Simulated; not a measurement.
# Sn2GeTe3: properties of a relaxed candidate

Aim: for this structure of Sn2GeTe3, see whether it has a gap, which orbitals make up the states near it and how charge is shared, tighten the relaxation, test it by its phonons and get its elastic tensor.

Method: DFT PBE, scalar-relativistic, plane waves, PAW.

2 further runs of the same task are left out: 1 that didn't finish, 1 set aside as unsound or not needed. Runs told in other sessions of the task aren't counted.

## 1. The structure to begin with

It takes space group R-3m (No. 166, trigonal). Conventional cell: a = 7.983 Å, b = 7.983 Å, c = 10.942 Å, α = 90.00°, β = 90.00°, γ = 120.00°. Sn (site symmetry 3m) has 3 Te at 3.00 Å and 1 Sn at 3.44 Å in its first shell of neighbours. Around Ge (site symmetry -3m) lie 6 Te at 2.94 Å. Te (site symmetry 2/m) has 2 Ge at 2.94 Å and 2 Sn at 3.00 Å in its first shell of neighbours.

As a file:

```
Sn Ge Te
1.0
     3.99158    2.30454    3.64738
    -3.99158    2.30454    3.64738
     0.00000   -4.60908    3.64738
Sn Ge Te
2 1 3
Cartesian
  0.0000 0.0000 3.7514
  0.0000 0.0000 7.1907
  0.0000 0.0000 0.0000
  0.0000 -2.3045 1.8237
  -1.9958 1.1523 1.8237
  1.9958 1.1523 1.8237
```

It is the end of an earlier relaxation with the same method, from a database cell with other species swapped in; it is a trial structure. At a tolerance of 0.05 Å it has space group R-3m (No. 166); it has 33.55 Å³/atom, an uncorrected energy of +0.02 eV/atom over the elements.

## 2. Static run: bands, density of states and charges

File input.yaml:

```yaml
crystal:
  lattice:
    - [3.9915822922, 2.3045411109, 3.6473793777]
    - [-3.9915822922, 2.3045411109, 3.6473793777]
    - [0.0, -4.6090822218, 3.6473793777]
  atoms:
    - { symbol: Sn, position: [0.3428390598, 0.3428390598, 0.3428390598] }
    - { symbol: Sn, position: [0.6571609402, 0.6571609402, 0.6571609402] }
    - { symbol: Ge, position: [0.0, 0.0, 0.0] }
    - { symbol: Te, position: [0.0, 0.0, 0.5] }
    - { symbol: Te, position: [0.0, 0.5, 0.0] }
    - { symbol: Te, position: [0.5, 0.0, 0.0] }
basis:
  ecutwfc: 420
kpoints:
  mp_grid: { grid: [6, 6, 6] }
  band_path:
    path:
      - [[0.0, 0.0, 0.0], [0.5, 0.5, 0.5], [0.56718988, 0.43281012, 0.5]]
      - [[0.5, -0.43281012, 0.43281012], [0.5, 0.0, 0.0], [0.0, 0.0, 0.0], [0.46640506, -0.46640506, 0.0]]
      - [[0.53359494, 0.0, 0.46640506], [0.5, 0.0, 0.5], [0.0, 0.0, 0.0]]
    npoints: 14
hamiltonian:
  xc: pbe
scf:
  occupations: { method: gaussian, width: 0.1 }
  n_extra_bands: 15
output:
  forces: true
  stress: true
  eigenvalues: true
  populations: true
  dos: { projected: true, de: 0.02, nscf_kmesh: { grid: [8, 8, 8] } }
  bader: true
  write_density: true
  write_potential: true
  elf: true
  volumetric_format: npy
```

Command:

```
$ dft run input.yaml --threads 1 --pin off --max-ram 2560MiB --backend cpu --events-out ev --progress --plain --runs-dir out
```

Output:

```text
Warning: RAYON_NUM_THREADS=1 ignored (pool sized by the plan → 1); use --threads N
scf.n_extra_bands = 15 over 45 filled bands (N_el = 90.0): the run solves 60 bands
Engine: dft, x86_64-unknown-linux-gnu
Pseudopotentials: kind: paw
Pseudopotential: Sn, paw, valence charge 14, recommended cutoff 420 eV (normal), Sn.paw
Pseudopotential: Ge, paw, valence charge 14, recommended cutoff 420 eV (normal), Ge.paw
Pseudopotential: Te, paw, valence charge 16, recommended cutoff 420 eV (normal), Te.paw
Functional definition: PBE
  parameter kappa = 0.804
  parameter beta = 0.06672455060314922
  exchange = pbe_x(kappa = kappa, mu = beta*pi^2/3)
  correlation = pbe_c(beta = beta)
Crystal: 6 atoms, lattice volume = 201.308 Å³
Basis set: ecut = 420 eV, 3979 PW (Γ), exchange–correlation on 80×80×80 points (8 copies of the dense FFT grid, shifted against one another)
Bands: 60, of which v1, the nominal top of the filled ones, is band 45 counted from 1 (44 counted from 0)
Symmetry: 12 space group operations
Space group: R-3m (ITA 166), of the structure as read, at distance tolerance 5.9e-5 Å
k-points: 32 of 216
Non-local potential: Sn, projectors of the file, l = 0: 2, l = 1: 2, l = 2: 2, l = 3: 2
Non-local potential: Ge, projectors of the file, l = 0: 2, l = 1: 2, l = 2: 3, l = 3: 1
Non-local potential: Te, projectors of the file, l = 0: 2, l = 1: 2, l = 2: 2, l = 3: 2
PAW form: soft (Blöchl's): semilocal exchange-correlation on the pseudo side does not see the compensation charge
PAW one-centre angular grid: Sn, 590 points (default); XC on 64 Gauss nodes
PAW one-centre angular grid: Ge, 590 points (default); XC on 64 Gauss nodes
PAW one-centre angular grid: Te, 590 points (default); XC on 64 Gauss nodes
Initial density: superposition of atomic densities (neutral atoms: chi_scale 0, normalization atom), corrected by the library's trained network
Initial wavefunctions: pseudopotential atomic-orbital guess
Functional: x = pbe(κ = 0.804, μ = 0.2195149727645171), c = pbe(β = 0.06672455060314922)
SCF iter   1: F=—  HF=-37283.143147 eV  |F-HF|=—  |Δ(HF+E_count)|=         —  Δρ=2.32e-3  dr2=2.41e-2  ethr=1.77e-3  ⟨swp⟩=7.9  Hψ=8438  notcnv=0  defer=65
preconditioner: auto → Kerker (q_TF=auto, 2.386 Å⁻¹)  [metal: Δε(μ)=0.108 eV  Ē_g=9.239 eV  σ=0.100 eV  W_gap=0.45  n_scr=44 (ndim 8)  ℏωp=14.3 eV  f_vac=0.000  D(μ)=1.11/eV (n_scr^D=0)]
SCF iter   2: F=—  HF=-37283.137978 eV  |F-HF|=—  |Δ(HF+E_count)|=   5.17e-3  Δρ=1.28e-3  dr2=9.16e-3  ethr=2.68e-5  ⟨swp⟩=2.7  Hψ=3482  notcnv=0  defer=71
SCF iter   3: F=—  HF=-37283.137024 eV  |F-HF|=—  |Δ(HF+E_count)|=   9.54e-4  Δρ=4.84e-4  dr2=8.37e-4  ethr=1.02e-5  ⟨swp⟩=2.1  Hψ=2036  notcnv=0  defer=71
SCF iter   4: F=—  HF=-37283.136853 eV  |F-HF|=—  |Δ(HF+E_count)|=   1.70e-4  Δρ=2.23e-4  dr2=1.80e-4  ethr=9.30e-7  ⟨swp⟩=2.0  Hψ=2601  notcnv=0  defer=71
SCF iter   5: F=—  HF=-37283.136876 eV  |F-HF|=—  |Δ(HF+E_count)|=   2.27e-5  Δρ=1.09e-4  dr2=4.49e-5  ethr=2.00e-7  ⟨swp⟩=2.4  Hψ=2988  notcnv=0  defer=71
SCF iter   6: F=—  HF=-37283.136806 eV  |F-HF|=—  |Δ(HF+E_count)|=   6.99e-5  Δρ=6.76e-5  dr2=1.11e-5  ethr=4.99e-8  ⟨swp⟩=2.0  Hψ=2621  notcnv=0  defer=71
SCF iter   7: F=—  HF=-37283.136804 eV  |F-HF|=—  |Δ(HF+E_count)|=   2.15e-6  Δρ=1.58e-5  dr2=9.07e-7  ethr=1.23e-8  ⟨swp⟩=2.0  Hψ=3122  notcnv=0  defer=71
SCF iter   8: F=—  HF=-37283.136804 eV  |F-HF|=—  |Δ(HF+E_count)|=   1.86e-7  Δρ=7.14e-6  dr2=1.26e-7  ethr=1.01e-9  ⟨swp⟩=2.0  Hψ=2643  notcnv=0  defer=71
SCF iter   9: F=-37283.136804 eV  HF=-37283.136804 eV  |F-HF|=1.64e-9  |Δ(HF+E_count)|=   2.11e-8  Δρ=2.37e-6  dr2=1.69e-8  ethr=1.11e-10  ⟨swp⟩=16.9  Hψ=13470  notcnv=0
SCF 1 converged in 9 iterations: F = -37283.136804 eV  dr2 = 1.69e-8
NSCF: frozen V_eff on 101 k-points
NSCF: frozen V_eff on 65 k-points
SCF converged after 9 iterations
Free energy (F): -37283.136804 eV
Harris-Foulkes:  -37283.136804 eV  (|F-HF|=1.64e-9)
Internal energy: -37283.129500 eV  (E = F + TS)
E sigma→0 (E₀):  -37283.133152 eV
Entropy (-TS):   -0.007305 eV (-1.217 meV/atom)
Fermi energy:    7.753219 eV
--- Per-component energies (eV) ---
  E_band       = -1236.009452
  E_kinetic    = 1018.879629
  E_local      = -8968.579887  (includes V_loc(G=0)·N_el)
  E_nonlocal   = -582.030632
  E_hartree    = 5004.308671
  E_xc         = -1212.210878
  E_vxc        = -566.340417  (∫ρ·V_xc dr)
  E_paw        = -24269.775636  (= ΣΔE_a)
  E_vpaw       = -2146.542629  (= ΣTr[D̂ρ^β])
  E_aug_tail   = -0.000158  (compensation charges beyond the density's cutoff)
  E_ewald      = -8273.720609
  E_smearing   = -0.007305  (= −TS)
  E_closure    = 0.000000  (closes the sum)
  Σ components = -37283.136804   (vs F -37283.136804, Δ=0.00e0)
--- Forces (eV/Å), atoms counted from 1 ---
  atom   1  Sn     0.00000000    -0.00000000    -0.00722165
  atom   2  Sn     0.00000000    -0.00000000     0.00722165
  atom   3  Ge    -0.00000000     0.00000000     0.00000000
  atom   4  Te     0.00000000     0.00000000     0.00000000
  atom   5  Te     0.00000000    -0.00000000     0.00000000
  atom   6  Te     0.00000000     0.00000000    -0.00000000
  max |Σ_I F_I| component: 1.39e-17 eV/Å
--- Stress (GPa, compression-positive) ---
        0.043251       0.000000       0.000000
        0.000000       0.043251       0.000000
        0.000000       0.000000       0.026078
  P = ⅓ Tr σ = 0.0375 GPa (0.375 kbar)
--- Band table (eV; the first three rows and the last of 32) ---
  k-point 0: bands = ["-28.8452", "-28.8428", "-28.8428", "-28.8374", "-28.8339", "-28.8339", "-28.7362", "-28.7362", "-28.7328", "-28.7015", "-28.7015", "-28.6995", "-28.6810", "-28.6800", "-28.6800", "-17.0785", "-17.0785", "-17.0757", "-17.0633", "-17.0633", "-14.2664", "-14.2664", "-14.2658", "-14.2658", "-14.2526", "-14.2462", "-14.2462", "-14.2303", "-14.2303", "-14.1951", "-4.6936", "-2.6377", "-2.6377", "0.0110", "0.3867", "2.2452", "3.4856", "3.4856", "3.8228", "5.0216", "5.0216", "6.7114", "6.7114", "7.0085", "7.1289", "7.3194", "7.9040", "7.9040", "10.7148", "10.7148", "11.8743", "11.8743", "11.9988", "12.7085", "13.4501", "13.4501", "14.1161", "14.1214", "14.1214", "14.4919"]
  k-point 1: bands = ["-28.8450", "-28.8429", "-28.8428", "-28.8372", "-28.8341", "-28.8339", "-28.7362", "-28.7360", "-28.7330", "-28.7015", "-28.7014", "-28.6996", "-28.6810", "-28.6800", "-28.6800", "-17.0785", "-17.0785", "-17.0758", "-17.0633", "-17.0633", "-14.2668", "-14.2666", "-14.2656", "-14.2656", "-14.2526", "-14.2462", "-14.2460", "-14.2304", "-14.2303", "-14.1952", "-4.6115", "-2.8046", "-2.6303", "-0.0155", "0.5052", "1.9521", "3.5341", "3.6085", "4.1318", "4.9131", "4.9200", "6.5625", "6.5822", "6.8759", "6.9662", "7.7658", "8.2475", "8.3294", "10.3347", "10.5542", "11.7898", "12.0909", "12.4091", "12.5225", "12.8708", "13.3945", "13.6852", "14.6300", "14.6308", "15.0163"]
  k-point 2: bands = ["-28.8446", "-28.8432", "-28.8428", "-28.8367", "-28.8346", "-28.8339", "-28.7362", "-28.7355", "-28.7335", "-28.7015", "-28.7011", "-28.6999", "-28.6808", "-28.6801", "-28.6800", "-17.0787", "-17.0785", "-17.0758", "-17.0633", "-17.0633", "-14.2672", "-14.2668", "-14.2654", "-14.2653", "-14.2525", "-14.2461", "-14.2457", "-14.2306", "-14.2303", "-14.1953", "-4.3930", "-3.1859", "-2.6152", "0.0836", "0.5733", "1.6299", "3.2613", "3.6340", "4.7358", "4.8204", "5.4847", "6.0153", "6.2103", "6.9022", "7.0408", "8.4227", "8.5635", "8.8935", "10.1423", "10.3528", "10.6719", "11.5647", "12.8468", "13.3279", "13.3362", "13.7047", "13.8988", "14.3359", "15.1619", "15.4262"]
  k-point 31: bands = ["-28.8440", "-28.8432", "-28.8432", "-28.8370", "-28.8340", "-28.8340", "-28.7361", "-28.7361", "-28.7329", "-28.7009", "-28.7009", "-28.7007", "-28.6807", "-28.6800", "-28.6800", "-17.0789", "-17.0789", "-17.0760", "-17.0635", "-17.0635", "-14.2666", "-14.2666", "-14.2657", "-14.2657", "-14.2511", "-14.2457", "-14.2457", "-14.2305", "-14.2305", "-14.1970", "-3.6956", "-2.9783", "-2.9783", "-1.4713", "-0.1190", "1.0384", "3.6242", "3.6242", "6.6832", "6.6832", "6.8359", "7.0332", "7.0332", "7.5615", "7.9245", "8.3383", "8.3817", "8.4229", "8.4229", "9.4599", "9.4599", "10.8543", "10.8543", "13.4708", "13.6057", "13.6057", "13.8841", "14.4957", "14.4957", "14.8510"]
--- Löwdin populations: 6 sites ---
  site symbol       q [e]
     0     Sn     13.7344
     1     Sn     13.7344
     2     Ge     14.0579
     3     Te     16.0817
     4     Te     16.0817
     5     Te     16.0817
  spilling = 0.002535 (of n_electrons = 90.000000)
--- Bader charges: 6 sites ---
  site symbol  charge [e]  shift [e]
     0     Sn      0.6365     0.0000
     1     Sn      0.6365     0.0000
     2     Ge      0.4257     0.0000
     3     Te     -0.5663     0.0000
     4     Te     -0.5663     0.0000
     5     Te     -0.5662     0.0000
  estimated error of the sums over rays = 2.8e-4 e
```

It took 3.7 min on 1 thread of Intel Xeon at 2.50GHz (Skylake/Cascade Lake), shared host; peak memory 0.93 GiB.

By site:

| atom | Löwdin electrons | Bader charge (e) | Bader volume (Å³) |
| --- | --- | --- | --- |
| Sn1 | 13.73 | +0.64 | 31.9 |
| Sn2 | 13.73 | +0.64 | 31.9 |
| Ge3 | 14.06 | +0.43 | 19.6 |
| Te4 | 16.08 | -0.57 | 39.3 |
| Te5 | 16.08 | -0.57 | 39.3 |
| Te6 | 16.08 | -0.57 | 39.3 |

The Löwdin counts miss 0.23 of the 90 electrons, which the atomic orbitals do not span, so they are no charges.

From bands.tsv, the levels nearest the Fermi level at the path's corners, in eV from the Fermi level:

```
point  band 42  band 43  band 44  band 45  band 46  band 47  band 48  band 49
    Γ    -1.04    -1.04    -0.74    -0.62    -0.43     0.15     0.15     2.96
    T    -0.72    -0.72    -0.19     0.17     0.58     0.63     0.67     0.67
   H2    -0.98    -0.80     0.01     0.02     0.19     0.69     1.00     1.31
   H0    -0.98    -0.80     0.01     0.02     0.19     0.69     1.00     1.31
    L    -1.74    -1.54    -0.81    -0.51     0.43     0.80     1.29     2.09
    Γ    -1.04    -1.04    -0.74    -0.62    -0.43     0.15     0.15     2.96
   S0    -2.29    -1.06    -0.48    -0.45     0.45     0.78     1.79     1.88
   S2    -2.29    -1.06    -0.48    -0.45     0.45     0.78     1.79     1.88
    F    -2.31    -1.01    -0.40    -0.35     0.33     0.68     1.77     1.91
    Γ    -1.04    -1.04    -0.74    -0.62    -0.43     0.15     0.15     2.96
```

Counts of states by energy window (eV from the Fermi level), total and by projection:

```csv
from,to,total,Sn 5s,Sn 5p,Ge 4p,Te 5p
-8,-7,3.19,1.42,0.09,0.03,0.66
-7,-6,1.62,0.97,0.09,0.01,0.25
-6,-5,0.39,0.23,0.02,0.01,0.04
-5,-4,1.11,0.05,0.16,0.31,0.56
-4,-3,3.90,0.12,0.97,0.55,2.12
-3,-2,4.49,0.24,0.97,0.47,2.62
-2,-1,4.60,0.18,0.63,0.33,3.25
-1,0,3.90,0.09,0.42,0.14,2.97
0,1,3.30,0.06,2.05,0.41,0.49
1,2,3.08,0.06,1.64,0.48,0.54
2,3,3.49,0.05,1.39,0.65,0.93
3,4,4.19,0.07,1.57,0.68,1.28
4,5,2.81,0.04,0.63,0.51,0.74
5,6,4.07,0.01,0.19,0.66,0.57
```

A further 67 or so states lie below the table's range.

Axes a, b and c in the maps are those of this run's conventional cell (a, b, c = 7.983, 7.983, 10.942 Å).

Density in a lattice plane of the grid's cell (edges 7.98 and 10.94 Å, at 0.000 of the third edge), which holds Sn and Ge and Te.

Ten even steps from ' ' (0.02 e/Å³) to '@' (56.31 e/Å³):
```
                                    
                                    
                                    
                                    
                                    
..                                  
::..                              ..
                                    
                                    
                ..--..              
                                    
                                    
::..                              ..
..                                  
                                    
                                    
                                    
                                    
                                    
@@..                              ..
```
Columns run along the first of these edges and rows up along the second, over one cell in 18 and 20 even steps from the bottom left corner. Atoms in the plane (fractional): Sn at (0.00, 0.34), Sn at (0.00, 0.66), Ge at (0.00, 0.00), Te at (0.50, 0.50).

ELF in the same plane.

Values, 12 rows by 8 columns:
```
0.39 0.39 0.61 0.45 0.04 0.45 0.61 0.39
0.09 0.38 0.65 0.76 0.05 0.76 0.65 0.38
0.29 0.34 0.65 0.41 0.03 0.41 0.65 0.34
0.00 0.34 0.12 0.08 0.20 0.08 0.12 0.34
0.34 0.44 0.08 0.70 0.47 0.70 0.08 0.44
0.37 0.16 0.23 0.60 0.42 0.60 0.23 0.16
0.34 0.44 0.08 0.70 0.47 0.70 0.08 0.44
0.00 0.34 0.12 0.08 0.20 0.08 0.12 0.34
0.29 0.34 0.65 0.41 0.03 0.41 0.65 0.34
0.09 0.38 0.65 0.76 0.05 0.76 0.65 0.38
0.39 0.39 0.61 0.45 0.04 0.45 0.61 0.39
0.40 0.42 0.07 0.05 0.03 0.05 0.07 0.42
```
Columns run along the first of these edges and rows up along the second, over one cell in 8 and 12 even steps from the bottom left corner. Atoms in the plane (fractional): Sn at (0.00, 0.34), Sn at (0.00, 0.66), Ge at (0.00, 0.00), Te at (0.50, 0.50).

Both are smooth fields of the valence electrons: close to the nuclei they are not physical.

Maxima of ELF outside the ion cores: 0.79 beside Te, off the lines to its neighbours, 1.4 Å from Te; 0.62 on the Te–Sn line, 1.3 Å from Te; 0.61 on the Te–Ge line, 1.3 Å from Te.

[end of part 1 of 4]
